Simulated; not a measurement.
# LuAs: stiffness from strained cells, part 2 of 2

Aim: the elastic tensor from the stress of slightly strained cells, and the moduli that follow. Runs: cell and atoms relaxed (PAW); reference run (PAW); cell relaxed at 10 GPa (PAW); at 10 GPa (PAW).

DFT r²SCAN. Earlier steps stand in the parts before.

### Step 5. The log goes on: cell relaxed at 10 GPa

Output, continued, cut to the lines that bear on the results:

```text
SCF iter   7: F=-19611.566679 eV  HF=-19611.566679 eV  |F-HF|=9.68e-9  |Δ(HF+E_count)|=   8.85e-8  Δρ=5.00e-6  dr2=8.98e-9  dr2_τ=2.91e-10  ethr=1.48e-10  ⟨swp⟩=9.8  Hψ=14903  notcnv=0
[...]
relax step   4: F+E_penalty+E_count = -19611.56667853 eV  Δ(F+E_penalty+E_count) = +1.563e-2 eV  max|allowed force component| = 2.932e-29 eV/Å  Δτ_max = 0.0000 Å  P = +9.946 GPa  Ω = 41.495 Å³  energy of the carried Pulay correction = +9.554e-4 eV  (7 SCF iters, dr2 threshold 2.00e-7 eV, accepted)
[...]
relax step   5: F+E_penalty+E_count = -19611.56557417 eV  Δ(F+E_penalty+E_count) = +1.104e-3 eV  max|allowed force component| = 2.472e-29 eV/Å  Δτ_max = 0.0000 Å  P = +9.999 GPa  Ω = 41.477 Å³  energy of the carried Pulay correction = +9.597e-4 eV  (5 SCF iters, dr2 threshold 7.21e-9 eV, accepted)
[...]
  atom   2  As     0.00000000    -0.00000000     0.00000000
[...]
--- Stress (GPa, compression-positive) ---
        9.989586       0.000000      -0.000000
       -0.000000       9.989586      -0.000000
       -0.000000      -0.000000       9.989586
  P = ⅓ Tr σ = 9.9896 GPa (99.896 kbar)
--- Band table (eV; the first three rows and the last of 72) ---
[... band rows left out ...]
[...]
--- Relaxed structure (5 steps of the walk, 5 accepted, 1 SCFs on fresh bases) ---
  F+E_penalty+E_count = -19611.56473204 eV   max|allowed force component| = 6.830e-29 eV/Å   (the final SCF, on the basis selected at the relaxed cell)
  cell:  # Å, volume = 41.4770 Å³
    - [-3.980759399244388e-34, 2.747424954495156, 2.747424954495156]
    - [2.7474249544951563, -7.546813582808178e-34, 2.747424954495156]
    - [2.7474249544951563, 2.747424954495156, -8.406657611904016e-34]
  atoms:
    - { symbol: Lu, position: [0.5, 0.49999999999999994, 0.5] }
    - { symbol: As, position: [1.8378117368020107e-35, -2.5446624047925596e-35, -1.1309610688115258e-35] }
```

It took 18 s on 1 thread of AMD EPYC 9R45 (Zen 5), shared host; peak memory 0.59 GiB.

The steps of the relaxation:

| step | energy from step 1 (eV/cell) | largest force component (eV/Å) | pressure (GPa) | volume (Å³) |
| --- | --- | --- | --- | --- |
| 1 | 0.0000 | 0.0000 | 0.01 | 45.73 |
| 2 | 0.2979 | 0.0000 | 17.02 | 39.36 |
| 3 | 0.1049 | 0.0000 | 9.19 | 41.76 |
| 4 | 0.1205 | 0.0000 | 9.95 | 41.49 |
| 5 | 0.1216 | 0.0000 | 10.00 | 41.48 |
| 6 | 0.1224 | 0.0000 | 9.99 | 41.48 |

Step 1 is the start. Step 6 repeats the geometry before on a plane-wave basis chosen anew for that cell, so the energy can jump there without any move; the table keeps such jumps.

| input's cell | before | after | change |
| --- | --- | --- | --- |
| a (Å) | 4.014 | 3.885 | -3.2 % |
| b (Å) | 4.014 | 3.885 | -3.2 % |
| c (Å) | 4.014 | 3.885 | -3.2 % |
| volume (Å³/atom) | 22.86 | 20.74 | -9.3 % |

### Step 6. At 10 GPa, PAW

Contents of input.yaml:

```yaml
crystal:
  lattice:
    - [0.0, 2.7474249545, 2.7474249545]
    - [2.7474249545, 0.0, 2.7474249545]
    - [2.7474249545, 2.7474249545, 0.0]
  atoms:
    - { symbol: Lu, position: [0.5, 0.5, 0.5] }
    - { symbol: As, position: [0.0, 0.0, 0.0] }
kpoints:
  mp_grid: { grid: [12, 12, 12] }
scf:
  occupations: { method: fermi_dirac, width: 0.05 }
hamiltonian:
  xc: r2scan
  pseudopotentials: { kind: paw }
elastic:
  mode: relaxed_ion
  stencil: four_point
  amplitude: 0.003
```

Run with:

```bash
$ dft run input.yaml --threads 1 --pin off --max-ram 2560MiB --backend cpu --events-out ev --progress --plain --runs-dir out
```

The log of the run:

```text
[... 10 set-up lines as earlier in the session ...]
Crystal: 2 atoms, lattice volume = 41.477 Å³
Basis set: ecut = 500 eV, 1067 PW (Γ), exchange–correlation on 120×120×120 points (64 copies of the dense FFT grid, shifted against one another)
Bands: 24, of which v1, the nominal top of the filled ones, is band 20 counted from 1 (19 counted from 0)
[... 1 set-up line as earlier in the session ...]
Space group: Fm-3m (ITA 225), of the structure as read, at distance tolerance 3.5e-5 Å
k-points: 72 of 1728
[... 10 set-up lines as earlier in the session ...]
SCF iter   1: F=—  HF=-19611.547481 eV  |F-HF|=—  |Δ(HF+E_count)|=         —  Δρ=9.46e-3  dr2=3.44e-2  dr2_τ=2.59e-2  ethr=1.77e-3  ⟨swp⟩=5.0  Hψ=8455  notcnv=0
preconditioner: auto → Kerker (q_TF=auto, 2.712 Å⁻¹)  [metal: Δε(μ)=0.096 eV  Ē_g=14.021 eV  σ=0.050 eV  W_gap=0.39  n_scr=14 (ndim 8)  ℏωp=30.5 eV  f_vac=0.000  D(μ)=0.22/eV (n_scr^D=0)]
SCF iter   2: F=—  HF=-19611.578491 eV  |F-HF|=—  |Δ(HF+E_count)|=   3.10e-2  Δρ=7.44e-3  dr2=2.24e-2  dr2_τ=3.14e-3  ethr=8.61e-5  ⟨swp⟩=3.0  Hψ=5742  notcnv=0
SCF iter   3: F=—  HF=-19611.565525 eV  |F-HF|=—  |Δ(HF+E_count)|=   1.30e-2  Δρ=4.50e-3  dr2=1.06e-2  dr2_τ=2.28e-4  ethr=5.61e-5  ⟨swp⟩=3.0  Hψ=3875  notcnv=0
SCF iter   4: F=—  HF=-19611.564940 eV  |F-HF|=—  |Δ(HF+E_count)|=   5.84e-4  Δρ=1.10e-3  dr2=5.73e-4  dr2_τ=2.27e-5  ethr=2.65e-5  ⟨swp⟩=2.0  Hψ=2830  notcnv=0
SCF iter   5: F=—  HF=-19611.564677 eV  |F-HF|=—  |Δ(HF+E_count)|=   2.64e-4  Δρ=8.03e-4  dr2=9.29e-5  dr2_τ=9.92e-6  ethr=1.43e-6  ⟨swp⟩=2.0  Hψ=3162  notcnv=0
SCF iter   6: F=—  HF=-19611.564729 eV  |F-HF|=—  |Δ(HF+E_count)|=   5.19e-5  Δρ=3.12e-4  dr2=5.96e-5  dr2_τ=1.89e-6  ethr=2.32e-7  ⟨swp⟩=2.2  Hψ=3179  notcnv=0
SCF iter   7: F=—  HF=-19611.564730 eV  |F-HF|=—  |Δ(HF+E_count)|=   1.34e-6  Δρ=5.15e-5  dr2=1.34e-6  dr2_τ=3.27e-8  ethr=1.49e-7  ⟨swp⟩=2.0  Hψ=2528  notcnv=0
SCF iter   8: F=—  HF=-19611.564732 eV  |F-HF|=—  |Δ(HF+E_count)|=   1.51e-6  Δρ=3.19e-5  dr2=5.68e-7  dr2_τ=2.01e-8  ethr=3.35e-9  ⟨swp⟩=2.0  Hψ=3165  notcnv=0
SCF iter   9: F=—  HF=-19611.564732 eV  |F-HF|=—  |Δ(HF+E_count)|=   3.96e-7  Δρ=1.28e-5  dr2=9.02e-8  dr2_τ=9.85e-10  ethr=1.42e-9  ⟨swp⟩=2.0  Hψ=3058  notcnv=0
SCF iter  10: F=—  HF=-19611.564732 eV  |F-HF|=—  |Δ(HF+E_count)|=   1.20e-8  Δρ=1.15e-6  dr2=4.39e-10  dr2_τ=1.95e-11  ethr=2.26e-10  ⟨swp⟩=2.1  Hψ=2600  notcnv=0
[... 4 lines left out ...]
SCF 1 converged in 14 iterations: F = -19611.564732 eV  dr2 = 2.59e-14
[... 2 set-up lines as earlier in the session ...]
[... 2 lines left out ...]
preconditioner: auto → Kerker (q_TF=auto, 2.712 Å⁻¹)  [metal: Δε(μ)=0.102 eV  Ē_g=20.520 eV  σ=0.050 eV  W_gap=0.40  n_scr=14 (ndim 8)  ℏωp=35.5 eV  f_vac=0.000  D(μ)=0.22/eV (n_scr^D=0)]
[... 1 line left out ...]
SCF 2 converged in 2 iterations: F = -19611.564732 eV  dr2 = 7.28e-15
Crystal: 2 atoms, lattice volume = 41.228 Å³
Basis set: ecut = 500 eV, 1049 PW (Γ), exchange–correlation on 120×120×120 points (64 copies of the dense FFT grid, shifted against one another)
[... 1 set-up line as earlier in the session ...]
k-points: 163 of 1728
[... 2 lines left out ...]
preconditioner: auto → Kerker (q_TF=auto, 2.715 Å⁻¹)  [metal: Δε(μ)=0.115 eV  Ē_g=20.527 eV  σ=0.050 eV  W_gap=0.44  n_scr=14 (ndim 8)  ℏωp=35.6 eV  f_vac=0.000  D(μ)=0.20/eV (n_scr^D=0)]
[... 12 lines left out ...]
SCF 3 converged in 13 iterations: F = -19611.547787 eV  dr2 = 1.98e-14
Crystal: 2 atoms, lattice volume = 41.726 Å³
[... 2 lines left out ...]
preconditioner: auto → Kerker (q_TF=auto, 2.709 Å⁻¹)  [metal: Δε(μ)=0.016 eV  Ē_g=20.506 eV  σ=0.050 eV  W_gap=0.08  n_scr=14 (ndim 8)  ℏωp=35.4 eV  f_vac=0.000  D(μ)=0.22/eV (n_scr^D=0)]
[... 9 lines left out ...]
SCF 4 converged in 10 iterations: F = -19611.578881 eV  dr2 = 2.98e-14
Crystal: 2 atoms, lattice volume = 41.601 Å³
[... 1 line left out ...]
preconditioner: auto → Kerker (q_TF=auto, 2.711 Å⁻¹)  [metal: Δε(μ)=0.008 eV  Ē_g=20.513 eV  σ=0.050 eV  W_gap=0.04  n_scr=14 (ndim 8)  ℏωp=35.5 eV  f_vac=0.000  D(μ)=0.22/eV (n_scr^D=0)]
[... 4 lines left out ...]
SCF 5 converged in 5 iterations: F = -19611.572146 eV  dr2 = 1.84e-14
Crystal: 2 atoms, lattice volume = 41.353 Å³
Basis set: ecut = 500 eV, 1057 PW (Γ), exchange–correlation on 120×120×120 points (64 copies of the dense FFT grid, shifted against one another)
[... 1 line left out ...]
preconditioner: auto → Kerker (q_TF=auto, 2.713 Å⁻¹)  [metal: Δε(μ)=0.101 eV  Ē_g=20.526 eV  σ=0.050 eV  W_gap=0.40  n_scr=14 (ndim 8)  ℏωp=35.6 eV  f_vac=0.000  D(μ)=0.21/eV (n_scr^D=0)]
[... 3 lines left out ...]
SCF 6 converged in 4 iterations: F = -19611.556621 eV  dr2 = 9.08e-14
Basis set: ecut = 500 eV, 1063 PW (Γ), exchange–correlation on 120×120×120 points (64 copies of the dense FFT grid, shifted against one another)
[... 1 set-up line as earlier in the session ...]
k-points: 280 of 1728
[... 2 lines left out ...]
preconditioner: auto → Kerker (q_TF=auto, 2.712 Å⁻¹)  [metal: Δε(μ)=0.006 eV  Ē_g=20.519 eV  σ=0.050 eV  W_gap=0.03  n_scr=14 (ndim 8)  ℏωp=35.5 eV  f_vac=0.000  D(μ)=0.22/eV (n_scr^D=0)]
[... 11 lines left out ...]
SCF 7 converged in 12 iterations: F = -19611.564466 eV  dr2 = 4.83e-15
[... 2 lines left out ...]
preconditioner: auto → Kerker (q_TF=auto, 2.712 Å⁻¹)  [metal: Δε(μ)=0.007 eV  Ē_g=20.519 eV  σ=0.050 eV  W_gap=0.04  n_scr=14 (ndim 8)  ℏωp=35.5 eV  f_vac=0.000  D(μ)=0.22/eV (n_scr^D=0)]
[... 6 lines left out ...]
SCF iter   8: F=—  HF=-19611.564466 eV  |F-HF|=—  |Δ(HF+E_count)|=  7.28e-12  Δρ=2.49e-8  dr2=2.28e-13  dr2_τ=1.91e-14  ethr=5.43e-15 (applied; sched 1.00e-12)  ⟨swp⟩=2.0  Hψ=12280  notcnv=0
SCF iter   9: F=-19611.564466 eV  HF=-19611.564466 eV  |F-HF|=0.00e0  |Δ(HF+E_count)|=    0.00e0  Δρ=1.29e-8  dr2=7.91e-14  dr2_τ=1.87e-15  ethr=1.00e-12  ⟨swp⟩=5.5  Hψ=30310  notcnv=0
SCF 8 converged in 9 iterations: F = -19611.564466 eV  dr2 = 7.91e-14
SCF iter   1: F=—  HF=-19611.564665 eV  |F-HF|=—  |Δ(HF+E_count)|=         —  Δρ=1.07e-6  dr2=1.13e-11  dr2_τ=1.85e-11  ethr=1.00e-12  ⟨swp⟩=13.0  Hψ=60712  notcnv=0
preconditioner: auto → Kerker (q_TF=auto, 2.712 Å⁻¹)  [metal: Δε(μ)=0.084 eV  Ē_g=20.520 eV  σ=0.050 eV  W_gap=0.35  n_scr=14 (ndim 8)  ℏωp=35.5 eV  f_vac=0.000  D(μ)=0.22/eV (n_scr^D=0)]
SCF iter   2: F=—  HF=-19611.564665 eV  |F-HF|=—  |Δ(HF+E_count)|=   3.15e-9  Δρ=5.44e-7  dr2=3.06e-12  dr2_τ=3.28e-11  ethr=2.83e-14 (applied; sched 1.00e-12)  ⟨swp⟩=2.1  Hψ=13961  notcnv=0
SCF iter   3: F=—  HF=-19611.564665 eV  |F-HF|=—  |Δ(HF+E_count)|=   1.28e-9  Δρ=4.62e-8  dr2=4.61e-13  dr2_τ=1.05e-13  ethr=7.65e-15 (applied; sched 1.00e-12)  ⟨swp⟩=3.4  Hψ=15467  notcnv=0
SCF iter   4: F=-19611.564665 eV  HF=-19611.564665 eV  |F-HF|=0.00e0  |Δ(HF+E_count)|=  3.64e-12  Δρ=1.67e-8  dr2=5.91e-14  dr2_τ=7.37e-15  ethr=1.00e-12  ⟨swp⟩=6.0  Hψ=34027  notcnv=0
SCF 9 converged in 4 iterations: F = -19611.564665 eV  dr2 = 5.91e-14
SCF iter   1: F=—  HF=-19611.564665 eV  |F-HF|=—  |Δ(HF+E_count)|=         —  Δρ=1.07e-6  dr2=1.13e-11  dr2_τ=1.85e-11  ethr=1.00e-12  ⟨swp⟩=13.1  Hψ=62705  notcnv=0
SCF iter   2: F=—  HF=-19611.564665 eV  |F-HF|=—  |Δ(HF+E_count)|=   3.14e-9  Δρ=5.44e-7  dr2=3.05e-12  dr2_τ=3.28e-11  ethr=2.82e-14 (applied; sched 1.00e-12)  ⟨swp⟩=2.1  Hψ=14087  notcnv=0
SCF iter   3: F=—  HF=-19611.564665 eV  |F-HF|=—  |Δ(HF+E_count)|=   1.28e-9  Δρ=4.99e-8  dr2=4.86e-13  dr2_τ=1.39e-13  ethr=7.62e-15 (applied; sched 1.00e-12)  ⟨swp⟩=3.4  Hψ=15410  notcnv=0
SCF iter   4: F=-19611.564665 eV  HF=-19611.564665 eV  |F-HF|=0.00e0  |Δ(HF+E_count)|=  1.09e-11  Δρ=1.64e-8  dr2=6.06e-14  dr2_τ=6.28e-15  ethr=1.00e-12  ⟨swp⟩=4.3  Hψ=37955  notcnv=0
SCF 10 converged in 4 iterations: F = -19611.564665 eV  dr2 = 6.06e-14
SCF converged after 2 iterations
Free energy (F): -19611.564732 eV
Harris-Foulkes:  -19611.564732 eV  (|F-HF|=0.00e0)
Internal energy: -19611.563002 eV  (E = F + TS)
E sigma→0 (E₀):  -19611.563867 eV
Entropy (-TS):   -0.001730 eV (-0.865 meV/atom)
Fermi energy:    15.114942 eV
--- Per-component energies (eV) ---
  E_band       = -133.228297
  E_kinetic    = 529.839776
  E_local      = -7893.201092  (includes V_loc(G=0)·N_el)
  E_nonlocal   = -101.346128
  E_hartree    = 3555.077608
  E_xc         = -292.902397
  E_vxc        = -381.911494  (∫ρ·V_xc dr)
  E_paw        = -9230.997947  (= ΣΔE_a)
  E_vpaw       = 582.996112  (= ΣTr[D̂ρ^β])
  E_aug_tail   = 0.000007  (compensation charges beyond the density's cutoff)
  E_vtau       = 20.239306  (kinetic-family band-sum trace: ∫τ·v_τ [+ j·A + Jᵃ·Aᵃ] dr)
  E_ewald      = -6177.252946
  E_core_change = -0.779885  (= ΣΔE_core)
  E_smearing   = -0.001730  (= −TS)
  E_closure    = 0.000000  (closes the sum)
  Σ components = -19611.564732   (vs F -19611.564732, Δ=0.00e0)
--- Forces (eV/Å), atoms counted from 1 ---
  atom   1  Lu     0.00000000    -0.00000000     0.00000000
  atom   2  As     0.00000000    -0.00000000    -0.00000000
  max |Σ_I F_I| component: 2.55e-28 eV/Å
--- Stress (GPa, compression-positive) ---
        9.989579       0.000000      -0.000000
       -0.000000       9.989579       0.000000
       -0.000000      -0.000000       9.989579
  P = ⅓ Tr σ = 9.9896 GPa (99.896 kbar)
--- Band table (eV; the first three rows and the last of 72) ---
  k-point 0: bands = ["-42.3937", "-20.1803", "-20.1803", "-20.1584", "-20.1584", "-20.1584", "-12.4176", "-12.4176", "-12.4176", "2.4868", "10.3342", "10.3342", "10.3342", "10.4107", "10.4656", "10.4656", "10.4656", "15.7853", "15.7853", "15.7853", "16.7696", "16.7696", "16.7696", "17.7461"]
  k-point 1: bands = ["-42.3933", "-20.1805", "-20.1805", "-20.1583", "-20.1583", "-20.1583", "-12.4324", "-12.4181", "-12.4181", "2.5926", "10.3290", "10.3391", "10.3391", "10.4124", "10.4625", "10.4625", "10.4658", "14.8704", "15.2109", "15.2109", "16.9821", "16.9821", "17.1645", "18.3939"]
  k-point 2: bands = ["-42.3920", "-20.1813", "-20.1813", "-20.1583", "-20.1579", "-20.1579", "-12.4725", "-12.4193", "-12.4193", "2.8976", "10.3121", "10.3537", "10.3537", "10.4171", "10.4542", "10.4542", "10.4661", "13.4535", "14.3512", "14.3512", "17.3843", "17.3843", "17.4557", "19.6917"]
  k-point 71: bands = ["-42.3849", "-20.1823", "-20.1787", "-20.1573", "-20.1573", "-20.1549", "-12.5387", "-12.5387", "-12.4868", "4.3747", "10.3513", "10.4034", "10.4034", "10.4367", "10.4367", "10.4535", "10.4617", "11.9653", "11.9653", "12.0773", "18.5624", "18.5624", "19.2020", "20.9947"]
--- Elastic constants: 2 strain directions × 4 members + reference (group order 48) ---
  dense FFT box of the reference and of every strained cell: 30×30×30
  strains applied: 11, 23; error gains: componentwise 1.00 (the most a stress slope's error grows in a printed constant), spectral 1.73 (1 for all six strains in a standard setting)
  C = ∂σ_k/∂η_j (tension-positive GPa; Voigt order 11 22 33 23 13 12):
       300.048     32.807     32.807      0.000      0.000     -0.000
        32.807    300.048     32.807     -0.000      0.000     -0.000
        32.807     32.807    300.048     -0.000     -0.000      0.000
         0.000     -0.000     -0.000     52.185      0.000     -0.000
         0.000     -0.000     -0.000     -0.000     52.185      0.000
         0.000     -0.000      0.000     -0.000     -0.000     52.185
  reference stress σ⁰ (GPa):     -9.990     -9.990     -9.990     -0.000      0.000     -0.000
  C* (energy form; C + prestress term) asymmetry max|C*_kj − C*_jk| = 7.105e-15 GPa — a small one proves nothing (zero by symmetry where the batch's group is 432, −43m or m−3m); a large one is finite-difference/SCF noise where every solve meets its electron count
  moduli (Voigt/Reuss/Hill, GPa): K = 121.89/121.89/121.89   G = 84.76/69.01/76.88   E = 190.58   ν = 0.239
  mechanically stable: yes (min eigenvalue of sym C = 52.18 GPa)
  strain η (Voigt 11):  stress-route row diagonal C_11 = 300.05 GPa, energy-path curvature d²(F+E_count+ΔE)/dδ²/Ω₀ = 300.04 GPa
    cells at ±δ against ±2δ: C11 300.09 and 300.22 GPa, apart by 0.04 % of the column's largest entry
         δ    σ_11 (GPa)             F (eV)   n_scf  n_hpsi   n_pw
    -6.000e-3     -11.8491      -19611.5477874      13  133819   1059   relax 0 steps, max|allowed force component| 6.80e-30 eV/Å
    -3.000e-3     -10.9044      -19611.5566208       4   72545   1064   relax 0 steps, max|allowed force component| 2.22e-28 eV/Å
     3.000e-3      -9.1038      -19611.5721455       5   84373   1067   relax 0 steps, max|allowed force component| 1.28e-28 eV/Å
     6.000e-3      -8.2465      -19611.5788806      10  105582   1070   relax 0 steps, max|allowed force component| 3.35e-30 eV/Å
  strain η (Voigt 23):  stress-route row diagonal C_44 = 52.18 GPa, energy-path curvature d²(F+E_count+ΔE)/dδ²/Ω₀ = 57.18 GPa
    cells at ±δ against ±2δ: C44 52.18 and 52.18 GPa, apart by 0.01 % of the column's largest entry
         δ    σ_23 (GPa)             F (eV)   n_scf  n_hpsi   n_pw
    -6.000e-3      -0.3131      -19611.5644664      12  228777   1065   relax 0 steps, max|allowed force component| 2.56e-29 eV/Å
    -3.000e-3      -0.1565      -19611.5646649       4  136887   1067   relax 0 steps, max|allowed force component| 1.46e-28 eV/Å
     3.000e-3       0.1565      -19611.5646649       4  130889   1067   relax 0 steps, max|allowed force component| 5.05e-29 eV/Å
     6.000e-3       0.3131      -19611.5644664       9  173685   1065   relax 0 steps, max|allowed force component| 3.87e-29 eV/Å
```

Run time: 72 s. Hardware: 1 thread of AMD EPYC 9R45 (Zen 5), shared host; peak memory 0.76 GiB.

C in GPa (Voigt order xx, yy, zz, yz, xz, xy):

```
300.0  32.8  32.8   0.0   0.0   0.0
 32.8 300.0  32.8   0.0   0.0   0.0
 32.8  32.8 300.0   0.0   0.0   0.0
  0.0   0.0   0.0  52.2   0.0   0.0
  0.0   0.0   0.0   0.0  52.2   0.0
  0.0   0.0   0.0   0.0   0.0  52.2
```

### Step 7. Side by side

| run | C11 | C12 | C44 | K | G | E | Poisson ratio |
| --- | --- | --- | --- | --- | --- | --- | --- |
| ions relaxed, PAW | 203.0 | 26.0 | 49.4 | 85.0 | 62.5 | 150.6 | 0.205 |
| at 10 GPa, PAW | 300.0 | 32.8 | 52.2 | 121.9 | 76.9 | 190.6 | 0.239 |

Constants and moduli in GPa; K, G and E are Hill averages.

### Step 8. Outcome

What follows sums up all 2 parts.

| quantity | value |
| --- | --- |
| C11 (PAW) | 203 GPa |
| C12 (PAW) | 26 GPa |
| C44 (PAW) | 49 GPa |
| bulk, shear and Young's modulus | 85, 62, 151 GPa |
| Debye temperature from sound speeds | 301 K |
| universal anisotropy index | 0.42 |

All eigenvalues are positive, so the crystal is mechanically stable; by PAW K = 85 and G = 62 GPa, K/G = 1.36, on the brittle side of Pugh's rough line at 1.75, which was drawn for metals. Young's modulus runs from 124 to 197 GPa with direction. At 10 GPa K rises to 122 GPa. Cautions: frozen-core PAW files fitted under PBE, their cores solved anew for the functional of the run; responses of metals move with mesh and smearing.
